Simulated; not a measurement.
# NaB2: from a guess to a relaxed structure, part 3 of 3

Aim: relax a trial structure of NaB2 and see where it ends.

DFT PBE, scalar-relativistic, plane waves, PAW.

### 4 Final relaxation

The end of the coarse run is made exact in the group found at a tolerance of 0.06 Å and reduced to its primitive cell.

Input file input.yaml:

```yaml
crystal:
  lattice:
    - [2.6185978293, 0.0, 0.0]
    - [-1.3092989147, 2.2677722425, 0.0]
    - [0.0, 0.0, 12.1382069879]
  atoms:
    - { symbol: Na, position: [0.0, 0.0, 0.5] }
    - { symbol: Na, position: [0.0, 0.0, 0.0] }
    - { symbol: B, position: [0.6666666667, 0.3333333333, 0.3180679214] }
    - { symbol: B, position: [0.3333333333, 0.6666666667, 0.6819320786] }
    - { symbol: B, position: [0.3333333333, 0.6666666667, 0.8180679214] }
    - { symbol: B, position: [0.6666666667, 0.3333333333, 0.1819320786] }
basis:
  ecutwfc: 420
kpoints:
  mp_grid: { grid: [18, 18, 4] }
hamiltonian:
  xc: pbe
scf:
  occupations: { method: gaussian, width: 0.1 }
output:
  forces: true
  stress: true
  eigenvalues: true
relax:
  adjacent_minimum: "off"
  f_tol: 0.01
  max_steps: 80
  cell: { stress_tol: 0.05 }
```

Run with:

```console
$ dft run input.yaml --threads 1 --pin off --max-ram 2048MiB --backend cpu --events-out ev --progress --plain --runs-dir out
```

What it wrote:

```text
Warning: RAYON_NUM_THREADS=1 ignored (pool sized by the plan → 1); use --threads N
Engine: dft, x86_64-unknown-linux-gnu
Pseudopotentials: kind: paw
Pseudopotential: Na, paw, valence charge 9, recommended cutoff 420 eV (normal), Na.paw
Pseudopotential: B, paw, valence charge 3, recommended cutoff 420 eV (normal), B.paw
Functional definition: PBE
  parameter kappa = 0.804
  parameter beta = 0.06672455060314922
  exchange = pbe_x(kappa = kappa, mu = beta*pi^2/3)
  correlation = pbe_c(beta = beta)
Crystal: 6 atoms, lattice volume = 72.081 Å³
Basis set: ecut = 420 eV, 1463 PW (Γ), exchange–correlation on 36×36×180 points (8 copies of the dense FFT grid, shifted against one another)
Bands: 21, of which v1, the nominal top of the filled ones, is band 15 counted from 1 (14 counted from 0)
Symmetry: 24 space group operations
Space group: P63/mmc (ITA 194), of the structure as read, at distance tolerance 4.2e-5 Å
k-points: 111 of 1296
Non-local potential: Na, projectors of the file, l = 0: 3, l = 1: 2, l = 2: 1
Non-local potential: B, projectors of the file, l = 0: 2, l = 1: 2, l = 2: 1
PAW form: soft (Blöchl's): semilocal exchange-correlation on the pseudo side does not see the compensation charge
PAW one-centre angular grid: Na, 110 points (default); XC on 64 Gauss nodes
PAW one-centre angular grid: B, 110 points (default); XC on 64 Gauss nodes
Initial density: superposition of atomic densities (neutral atoms: chi_scale 0, normalization atom), corrected by the library's trained network
Initial wavefunctions: pseudopotential atomic-orbital guess
Functional: x = pbe(κ = 0.804, μ = 0.2195149727645171), c = pbe(β = 0.06672455060314922)
SCF iter   1: F=—  HF=-3587.058887 eV  |F-HF|=—  |Δ(HF+E_count)|=         —  Δρ=8.29e-3  dr2=2.08e-1  ethr=1.77e-3  ⟨swp⟩=5.3  Hψ=10617  notcnv=0  defer=2
preconditioner: auto → none  [metal: Δε(μ)=0.019 eV  Ē_g=7.324 eV  σ=0.100 eV  W_gap=0.11  n_scr=8 (ndim 8)  ℏωp=16.4 eV  f_vac=0.000  D(μ)=3.15/eV (n_scr^D=16)  sad-step TF]
SCF iter   2: F=—  HF=-3587.043319 eV  |F-HF|=—  |Δ(HF+E_count)|=   1.56e-2  Δρ=5.49e-3  dr2=1.28e-1  ethr=6.94e-4  ⟨swp⟩=1.0  Hψ=3219  notcnv=0  defer=5
SCF iter   3: F=—  HF=-3587.014182 eV  |F-HF|=—  |Δ(HF+E_count)|=   2.91e-2  Δρ=1.28e-3  dr2=1.26e-3  ethr=4.26e-4  ⟨swp⟩=2.0  Hψ=3239  notcnv=0  defer=5
SCF iter   4: F=—  HF=-3587.013889 eV  |F-HF|=—  |Δ(HF+E_count)|=   2.93e-4  Δρ=4.53e-4  dr2=8.29e-5  ethr=4.19e-6  ⟨swp⟩=2.0  Hψ=3944  notcnv=0  defer=16
SCF iter   5: F=—  HF=-3587.013873 eV  |F-HF|=—  |Δ(HF+E_count)|=   1.64e-5  Δρ=1.13e-4  dr2=5.55e-6  ethr=2.76e-7  ⟨swp⟩=2.0  Hψ=3749  notcnv=0  defer=51
SCF iter   6: F=—  HF=-3587.013878 eV  |F-HF|=—  |Δ(HF+E_count)|=   5.18e-6  Δρ=1.01e-5  dr2=1.62e-7  ethr=1.85e-8  ⟨swp⟩=2.1  Hψ=2888  notcnv=0  defer=51
SCF iter   7: F=-3587.013878 eV  HF=-3587.013878 eV  |F-HF|=1.25e-9  |Δ(HF+E_count)|=   1.95e-9  Δρ=2.17e-6  dr2=1.84e-9  ethr=3.33e-10  ⟨swp⟩=7.7  Hψ=8900  notcnv=0
SCF 1 converged in 7 iterations: F = -3587.013878 eV  dr2 = 1.84e-9
relax step   1: F+E_penalty+E_count = -3587.01387823 eV  Δ(F+E_penalty+E_count) = +0.000e0 eV  max|allowed force component| = 2.055e-1 eV/Å  Δτ_max = 0.0000 Å  P = -0.056 GPa  Ω = 72.081 Å³  (7 SCF iters, dr2 threshold 1.00e-7 eV, accepted)
Crystal: 6 atoms, lattice volume = 72.362 Å³
Initial density: handed on by an earlier stage of this run
Initial wavefunctions: those handed on with the density
iter 1 solved again at ethr=1.00e-6 eV; its pass at ethr=3.10e-3 eV (dr2=3.00e-4 eV) is discarded
SCF iter   1: F=—  HF=-3587.017931 eV  |F-HF|=—  |Δ(HF+E_count)|=         —  Δρ=7.97e-4  dr2=3.51e-4  ethr=1.00e-6  ⟨swp⟩=2.0  Hψ=12560  notcnv=0
preconditioner: auto → none  [metal: Δε(μ)=0.022 eV  Ē_g=7.330 eV  σ=0.100 eV  W_gap=0.12  n_scr=8 (ndim 8)  ℏωp=16.3 eV  f_vac=0.000  D(μ)=3.59/eV (n_scr^D=40)]
SCF iter   2: F=—  HF=-3587.017834 eV  |F-HF|=—  |Δ(HF+E_count)|=   9.71e-5  Δρ=3.10e-4  dr2=4.08e-5  ethr=1.00e-6  ⟨swp⟩=2.0  Hψ=3060  notcnv=0
SCF iter   3: F=—  HF=-3587.017830 eV  |F-HF|=—  |Δ(HF+E_count)|=   4.35e-6  Δρ=6.27e-5  dr2=7.87e-6  ethr=1.36e-7  ⟨swp⟩=2.0  Hψ=3077  notcnv=0
iter 4 did not close the SCF: its close was put off for the readings that it lacked (scf_convergence_deferred on its scf_iter line)
SCF iter   4: F=-3587.017829 eV  HF=-3587.017828 eV  |F-HF|=1.23e-7  |Δ(HF+E_count)|=   1.49e-6  Δρ=2.53e-5  dr2=1.77e-7  ethr=2.62e-8  ⟨swp⟩=2.0  Hψ=2803  notcnv=0
iter 5 did not close the SCF: its close was put off for the readings that it lacked (scf_convergence_deferred on its scf_iter line)
SCF iter   5: F=-3587.017829 eV  HF=-3587.017829 eV  |F-HF|=3.34e-9  |Δ(HF+E_count)|=   1.36e-7  Δρ=3.85e-6  dr2=4.85e-9  ethr=5.89e-10  ⟨swp⟩=2.2  Hψ=3219  notcnv=0
SCF iter   6: F=-3587.017829 eV  HF=-3587.017829 eV  |F-HF|=3.82e-11  |Δ(HF+E_count)|=  9.79e-10  Δρ=4.63e-7  dr2=1.22e-10  ethr=1.62e-11  ⟨swp⟩=1.5  Hψ=7307  notcnv=0
SCF 2 converged in 6 iterations: F = -3587.017829 eV  dr2 = 1.22e-10
relax step   2: F+E_penalty+E_count = -3587.01782861 eV  Δ(F+E_penalty+E_count) = -3.950e-3 eV  max|allowed force component| = 1.073e-1 eV/Å  Δτ_max = 0.0017 Å  P = +0.217 GPa  Ω = 72.362 Å³  energy of the carried Pulay correction = -1.766e-4 eV  (6 SCF iters, dr2 threshold 6.00e-7 eV, accepted)
Crystal: 6 atoms, lattice volume = 73.897 Å³
Basis set: ecut = 420 eV, 1487 PW (Γ), exchange–correlation on 36×36×180 points (8 copies of the dense FFT grid, shifted against one another)
iter 1 solved again at ethr=2.88e-6 eV; its pass at ethr=3.10e-3 eV (dr2=8.65e-4 eV) is discarded
SCF iter   1: F=—  HF=-3587.021651 eV  |F-HF|=—  |Δ(HF+E_count)|=         —  Δρ=1.21e-3  dr2=9.82e-4  ethr=2.88e-6  ⟨swp⟩=1.9  Hψ=13078  notcnv=0
preconditioner: auto → none  [metal: Δε(μ)=0.019 eV  Ē_g=7.231 eV  σ=0.100 eV  W_gap=0.11  n_scr=8 (ndim 8)  ℏωp=16.2 eV  f_vac=0.000  D(μ)=3.81/eV (n_scr^D=40)]
SCF iter   2: F=—  HF=-3587.021585 eV  |F-HF|=—  |Δ(HF+E_count)|=   6.62e-5  Δρ=6.15e-4  dr2=1.77e-4  ethr=2.88e-6  ⟨swp⟩=2.0  Hψ=2784  notcnv=0
SCF iter   3: F=—  HF=-3587.021602 eV  |F-HF|=—  |Δ(HF+E_count)|=   1.69e-5  Δρ=2.38e-4  dr2=2.90e-5  ethr=5.92e-7  ⟨swp⟩=2.0  Hψ=2747  notcnv=0
iter 4 did not close the SCF: its close was put off for the readings that it lacked (scf_convergence_deferred on its scf_iter line)
SCF iter   4: F=-3587.021610 eV  HF=-3587.021610 eV  |F-HF|=2.52e-7  |Δ(HF+E_count)|=   7.78e-6  Δρ=3.33e-5  dr2=3.68e-7  ethr=9.66e-8  ⟨swp⟩=1.7  Hψ=2676  notcnv=0
iter 5 did not close the SCF: its close was put off for the readings that it lacked (scf_convergence_deferred on its scf_iter line)
SCF iter   5: F=-3587.021610 eV  HF=-3587.021610 eV  |F-HF|=2.01e-9  |Δ(HF+E_count)|=   3.24e-7  Δρ=4.50e-6  dr2=6.53e-9  ethr=1.23e-9  ⟨swp⟩=2.6  Hψ=3783  notcnv=0
SCF iter   6: F=-3587.021610 eV  HF=-3587.021610 eV  |F-HF|=6.59e-11  |Δ(HF+E_count)|=  3.78e-10  Δρ=1.14e-6  dr2=4.53e-10  ethr=2.18e-11  ⟨swp⟩=1.6  Hψ=7361  notcnv=0
SCF 3 converged in 6 iterations: F = -3587.021610 eV  dr2 = 4.53e-10
relax step   3: F+E_penalty+E_count = -3587.02160989 eV  Δ(F+E_penalty+E_count) = -3.781e-3 eV  max|allowed force component| = 6.289e-4 eV/Å  Δτ_max = 0.0034 Å  P = +0.045 GPa  Ω = 73.897 Å³  energy of the carried Pulay correction = -1.128e-3 eV  (6 SCF iters, dr2 threshold 6.00e-7 eV, accepted)
Crystal: 6 atoms, lattice volume = 74.217 Å³
iter 1 solved again at ethr=1.69e-7 eV; its pass at ethr=3.10e-3 eV (dr2=5.06e-5 eV) is discarded
SCF iter   1: F=—  HF=-3587.021533 eV  |F-HF|=—  |Δ(HF+E_count)|=         —  Δρ=2.87e-4  dr2=5.08e-5  ethr=1.69e-7  ⟨swp⟩=2.1  Hψ=12511  notcnv=0
preconditioner: auto → none  [metal: Δε(μ)=0.001 eV  Ē_g=7.206 eV  σ=0.100 eV  W_gap=0.01  n_scr=8 (ndim 8)  ℏωp=16.1 eV  f_vac=0.000  D(μ)=3.81/eV (n_scr^D=40)]
SCF iter   2: F=—  HF=-3587.021528 eV  |F-HF|=—  |Δ(HF+E_count)|=   4.73e-6  Δρ=1.38e-4  dr2=9.43e-6  ethr=1.69e-7  ⟨swp⟩=1.5  Hψ=2454  notcnv=0
SCF iter   3: F=—  HF=-3587.021526 eV  |F-HF|=—  |Δ(HF+E_count)|=   2.15e-6  Δρ=3.05e-5  dr2=1.12e-6  ethr=3.14e-8  ⟨swp⟩=2.0  Hψ=2851  notcnv=0
SCF iter   4: F=—  HF=-3587.021526 eV  |F-HF|=—  |Δ(HF+E_count)|=   2.25e-7  Δρ=6.01e-6  dr2=4.78e-8  ethr=3.74e-9  ⟨swp⟩=2.8  Hψ=3816  notcnv=0
iter 5 did not close the SCF: its close was put off for the readings that it lacked (scf_convergence_deferred on its scf_iter line)
SCF iter   5: F=-3587.021526 eV  HF=-3587.021526 eV  |F-HF|=2.58e-10  |Δ(HF+E_count)|=   2.51e-9  Δρ=1.85e-6  dr2=1.00e-9  ethr=1.59e-10  ⟨swp⟩=2.0  Hψ=2769  notcnv=0
SCF iter   6: F=-3587.021526 eV  HF=-3587.021526 eV  |F-HF|=4.73e-11  |Δ(HF+E_count)|=  5.18e-10  Δρ=5.32e-7  dr2=8.22e-11  ethr=3.33e-12  ⟨swp⟩=2.0  Hψ=7714  notcnv=0
SCF 4 converged in 6 iterations: F = -3587.021526 eV  dr2 = 8.22e-11
relax step   4: F+E_penalty+E_count = -3587.02152579 eV  Δ(F+E_penalty+E_count) = +8.410e-5 eV  max|allowed force component| = 2.224e-2 eV/Å  Δτ_max = 0.0010 Å  P = +0.026 GPa  Ω = 74.217 Å³  energy of the carried Pulay correction = -1.324e-3 eV  (6 SCF iters, dr2 threshold 3.46e-8 eV, accepted)
Crystal: 6 atoms, lattice volume = 74.248 Å³
iter 1 solved again at ethr=5.90e-8 eV; its pass at ethr=3.10e-3 eV (dr2=1.77e-5 eV) is discarded
SCF iter   1: F=—  HF=-3587.021571 eV  |F-HF|=—  |Δ(HF+E_count)|=         —  Δρ=1.24e-4  dr2=1.81e-5  ethr=5.90e-8  ⟨swp⟩=2.1  Hψ=12498  notcnv=0
preconditioner: auto → none  [metal: Δε(μ)=0.009 eV  Ē_g=7.208 eV  σ=0.100 eV  W_gap=0.05  n_scr=8 (ndim 8)  ℏωp=16.1 eV  f_vac=0.000  D(μ)=3.83/eV (n_scr^D=40)]
SCF iter   2: F=—  HF=-3587.021563 eV  |F-HF|=—  |Δ(HF+E_count)|=   8.02e-6  Δρ=5.59e-5  dr2=1.84e-6  ethr=5.90e-8  ⟨swp⟩=2.0  Hψ=2831  notcnv=0
SCF iter   3: F=—  HF=-3587.021563 eV  |F-HF|=—  |Δ(HF+E_count)|=   1.74e-7  Δρ=3.19e-5  dr2=2.72e-7  ethr=6.14e-9  ⟨swp⟩=2.0  Hψ=2858  notcnv=0
iter 4 did not close the SCF: its close was put off for the readings that it lacked (scf_convergence_deferred on its scf_iter line)
SCF iter   4: F=-3587.021563 eV  HF=-3587.021563 eV  |F-HF|=5.65e-9  |Δ(HF+E_count)|=   8.64e-8  Δρ=7.89e-6  dr2=1.41e-8  ethr=9.05e-10  ⟨swp⟩=1.7  Hψ=2504  notcnv=0
iter 5 did not close the SCF: its close was put off for the readings that it lacked (scf_convergence_deferred on its scf_iter line)
SCF iter   5: F=-3587.021563 eV  HF=-3587.021563 eV  |F-HF|=3.39e-10  |Δ(HF+E_count)|=   6.17e-9  Δρ=1.33e-6  dr2=5.29e-10  ethr=4.71e-11  ⟨swp⟩=2.3  Hψ=3486  notcnv=0
SCF iter   6: F=-3587.021563 eV  HF=-3587.021563 eV  |F-HF|=1.32e-11  |Δ(HF+E_count)|=  1.31e-10  Δρ=1.92e-7  dr2=1.32e-11  ethr=1.76e-12  ⟨swp⟩=1.3  Hψ=6932  notcnv=0
SCF 5 converged in 6 iterations: F = -3587.021563 eV  dr2 = 1.32e-11
relax step   5: F+E_penalty+E_count = -3587.02156311 eV  Δ(F+E_penalty+E_count) = -3.732e-5 eV  max|allowed force component| = 2.780e-5 eV/Å  Δτ_max = 0.0009 Å  P = +0.002 GPa  Ω = 74.248 Å³  energy of the carried Pulay correction = -1.343e-3 eV  (6 SCF iters, dr2 threshold 3.09e-8 eV, accepted)
Basis set: ecut = 420 eV, 1487 PW (Γ), exchange–correlation on 36×36×162 points (8 copies of the dense FFT grid, shifted against one another)
Initial wavefunctions: pseudopotential atomic-orbital guess (no wavefunctions were taken with the density)
iter 1 solved again at ethr=5.20e-8 eV; its pass at ethr=3.10e-3 eV (dr2=1.56e-5 eV) is discarded
SCF iter   1: F=—  HF=-3587.022146 eV  |F-HF|=—  |Δ(HF+E_count)|=         —  Δρ=3.05e-4  dr2=1.57e-6  ethr=5.20e-8  ⟨swp⟩=3.6  Hψ=16796  notcnv=0
preconditioner: auto → none  [metal: Δε(μ)=0.009 eV  Ē_g=7.207 eV  σ=0.100 eV  W_gap=0.05  n_scr=8 (ndim 8)  ℏωp=16.1 eV  f_vac=0.000  D(μ)=3.82/eV (n_scr^D=40)]
SCF iter   2: F=—  HF=-3587.022638 eV  |F-HF|=—  |Δ(HF+E_count)|=   4.92e-4  Δρ=1.52e-4  dr2=4.00e-7  ethr=5.25e-9  ⟨swp⟩=2.0  Hψ=3733  notcnv=0
SCF iter   3: F=—  HF=-3587.022785 eV  |F-HF|=—  |Δ(HF+E_count)|=   1.47e-4  Δρ=7.80e-6  dr2=1.02e-7  ethr=1.33e-9  ⟨swp⟩=2.0  Hψ=3928  notcnv=0
SCF iter   4: F=—  HF=-3587.022785 eV  |F-HF|=—  |Δ(HF+E_count)|=   2.01e-7  Δρ=1.16e-6  dr2=3.42e-10  ethr=3.40e-10  ⟨swp⟩=2.0  Hψ=2807  notcnv=0
SCF iter   5: F=—  HF=-3587.022785 eV  |F-HF|=—  |Δ(HF+E_count)|=   2.57e-9  Δρ=4.74e-7  dr2=7.45e-11  ethr=1.14e-12  ⟨swp⟩=2.0  Hψ=3787  notcnv=0
SCF iter   6: F=-3587.022785 eV  HF=-3587.022785 eV  |F-HF|=2.27e-12  |Δ(HF+E_count)|=  3.72e-10  Δρ=7.71e-8  dr2=1.94e-12  ethr=1.00e-12  ⟨swp⟩=4.2  Hψ=7263  notcnv=0
SCF 6 converged in 6 iterations: F = -3587.022785 eV  dr2 = 1.94e-12
relax step   6: F+E_penalty+E_count = -3587.02278526 eV  Δ(F+E_penalty+E_count) = -1.222e-3 eV  max|allowed force component| = 3.950e-4 eV/Å  Δτ_max = 0.0000 Å  P = +0.019 GPa  Ω = 74.248 Å³  stress off target by 3.51e-2 GPa  SCF on the basis re-selected at this cell (its energy is not comparable with the rows above)  (6 SCF iters)
basis re-selected at this cell: Δ(F+E_penalty+E_count) = -1.222e-3 eV, ΔP = +0.017 GPa vs the last step (what re-selecting the basis moved, of the pressure what is left beyond the Pulay correction that the steps carried, after the strain that the cell walked since its last selection, with what the two solves' SCF thresholds leave and, on support functions, any second-order correction that the steps lacked; it is no measure of the basis error at this ecutwfc). The dense FFT grid was sized anew with the basis: this SCF ran on 18×18×81 points, the steps before it on 18×18×90, so part of this shift can come from that change (see relax.cell in the input reference). This SCF's stress stands 3.51e-2 GPa from its target on what of the cell is left free (relax.cell.stress_tol is 5.00e-2 GPa) and its largest allowed force component is 3.95e-4 eV/Å (relax.f_tol is 1.00e-2 eV/Å): within both
SCF converged after 6 iterations
Free energy (F): -3587.022785 eV
Harris-Foulkes:  -3587.022785 eV  (|F-HF|=2.27e-12)
Internal energy: -3587.003687 eV  (E = F + TS)
E sigma→0 (E₀):  -3587.013236 eV
Entropy (-TS):   -0.019098 eV (-3.183 meV/atom)
Fermi energy:    5.924114 eV
--- Per-component energies (eV) ---
  E_band       = -384.321935
  E_kinetic    = 405.705547
  E_local      = -2820.090063  (includes V_loc(G=0)·N_el)
  E_nonlocal   = 286.446805
  E_hartree    = 1036.576219
  E_xc         = -197.434006
  E_vxc        = -240.830920  (∫ρ·V_xc dr)
  E_paw        = -839.691624  (= ΣΔE_a)
  E_vpaw       = -88.705596  (= ΣTr[D̂ρ^β])
  E_aug_tail   = -0.000069  (compensation charges beyond the density's cutoff)
  E_ewald      = -1458.516495
  E_smearing   = -0.019098  (= −TS)
  E_closure    = 0.000000  (closes the sum)
  Σ components = -3587.022785   (vs F -3587.022785, Δ=0.00e0)
--- Forces (eV/Å), atoms counted from 1 ---
  atom   1  Na     0.00000000    -0.00000000     0.00000000
  atom   2  Na     0.00000000    -0.00000000     0.00000000
  atom   3  B     -0.00000000     0.00000000    -0.00039497
  atom   4  B     -0.00000000    -0.00000000     0.00039497
  atom   5  B     -0.00000000    -0.00000000    -0.00039497
  atom   6  B      0.00000000     0.00000000     0.00039497
  max |Σ_I F_I| component: 5.78e-19 eV/Å
--- Stress (GPa, compression-positive) ---
        0.011439       0.000000       0.000000
        0.000000       0.011439       0.000000
        0.000000       0.000000       0.035050
  P = ⅓ Tr σ = 0.0193 GPa (0.193 kbar)
--- Band table (eV; the first three rows and the last of 111) ---
  k-point 0: bands = ["-46.6108", "-46.6108", "-18.4304", "-18.4299", "-18.3043", "-18.3043", "-18.3043", "-18.3043", "-5.2150", "-5.1129", "-1.2239", "-0.4098", "1.5811", "3.1456", "7.4805", "9.8486", "11.7226", "11.7226", "11.7376", "11.7376", "13.5128"]
  k-point 1: bands = ["-46.6108", "-46.6108", "-18.4303", "-18.4300", "-18.3043", "-18.3043", "-18.3043", "-18.3043", "-5.2007", "-5.1286", "-1.1324", "-0.5741", "1.8294", "2.9075", "7.7966", "9.4116", "11.7248", "11.7248", "11.7357", "11.7357", "14.0551"]
  k-point 2: bands = ["-46.6108", "-46.6108", "-18.4301", "-18.4301", "-18.3043", "-18.3043", "-18.3043", "-18.3043", "-5.1655", "-5.1655", "-0.8849", "-0.8849", "2.3710", "2.3710", "8.5566", "8.5566", "11.7301", "11.7301", "11.7301", "11.7301", "15.2449"]
  k-point 110: bands = ["-46.5113", "-46.5113", "-18.6984", "-18.6984", "-18.6984", "-18.6984", "-18.2942", "-18.2942", "0.4142", "0.4142", "3.6096", "3.6096", "3.6295", "3.6295", "5.3575", "5.3575", "6.5786", "6.5786", "7.5669", "7.5669", "7.7537"]
--- Relaxed structure (5 steps of the walk, 5 accepted, 1 SCFs on fresh bases) ---
  F+E_penalty+E_count = -3587.02278526 eV   max|allowed force component| = 3.950e-4 eV/Å   (the final SCF, on the basis selected at the relaxed cell)
  cell:  # Å, volume = 74.2483 Å³
    - [2.664028637237814, 2.936835839716555e-11, 9.035568670702146e-33]
    - [-1.3320143186443407, 2.3071164762425016, -4.513411587738835e-33]
    - [4.1836522103366843e-32, 2.3405047330554876e-35, 12.080306651132819]
  atoms:
    - { symbol: Na, position: [-3.548946865116131e-33, -1.2045937998811683e-33, 0.5] }
    - { symbol: Na, position: [-3.58337605875192e-33, -1.2382103710414654e-33, 4.466072186634725e-21] }
    - { symbol: B, position: [0.6666666666666666, 0.33333333333333337, 0.3176464194879116] }
    - { symbol: B, position: [0.3333333333333333, 0.6666666666666667, 0.6823535805120884] }
    - { symbol: B, position: [0.3333333333333333, 0.6666666666666667, 0.8176464194879116] }
    - { symbol: B, position: [0.6666666666666666, 0.33333333333333337, 0.18235358051208841] }
```

Wall time 52 s (1 thread of Intel Xeon Platinum 8375C at 2.90GHz (Ice Lake), shared host); peak memory 0.48 GiB.

The steps of the relaxation:

```
step  energy from step 1 (eV/cell)  largest force component (eV/Å)  pressure (GPa)  volume (Å³)
   1                        0.0000                          0.2055           -0.06        72.08
   2                       -0.0040                          0.1073            0.22        72.36
   3                       -0.0077                          0.0006            0.05        73.90
   4                       -0.0076                          0.0222            0.03        74.22
   5                       -0.0077                          0.0000            0.00        74.25
   6                       -0.0089                          0.0004            0.02        74.25
```

Step 1 is the start. Step 6 repeats the geometry before it on a plane-wave basis chosen anew for that cell, so its energy need not be comparable with the rows above.

|  | before | after | change |
| --- | --- | --- | --- |
| a (Å) | 2.619 | 2.664 | +1.7 % |
| b (Å) | 2.619 | 2.664 | +1.7 % |
| c (Å) | 12.138 | 12.080 | -0.5 % |
| volume (Å³/atom) | 12.01 | 12.37 | +3.0 % |
| shortest distance (Å) | 1.652 | 1.634 | -1.1 % |
| space group (0.01 Å) | P6_3/mmc | P6_3/mmc | same |

The run keeps the 24 symmetry operations of the start, so it could not have lowered the symmetry.

### 5 Outcome

What follows sums up all 3 parts. Changes of volume or cell count from the first structure of part 1.

```
                              quantity                                                                        value
symmetry at the end (tolerance 0.05 Å)                                               space group P6_3/mmc (No. 194)
                     conventional cell  a = 2.664 Å, b = 2.664 Å, c = 12.080 Å, α = 90.00°, β = 90.00°, γ = 120.00°
                                volume                                                                12.37 Å³/atom
              energy over the elements                                                                +1.58 eV/atom
                       gap on the mesh                                                                 none (metal)
```

In words: The space group P6_3/mmc (No. 194) is kept, and the volume per atom shrinks by 33.6 % from the first guess. With a positive formation energy it can't be a ground state. No finished test with a distortion of lower symmetry is shown, so the end may be a saddle point.
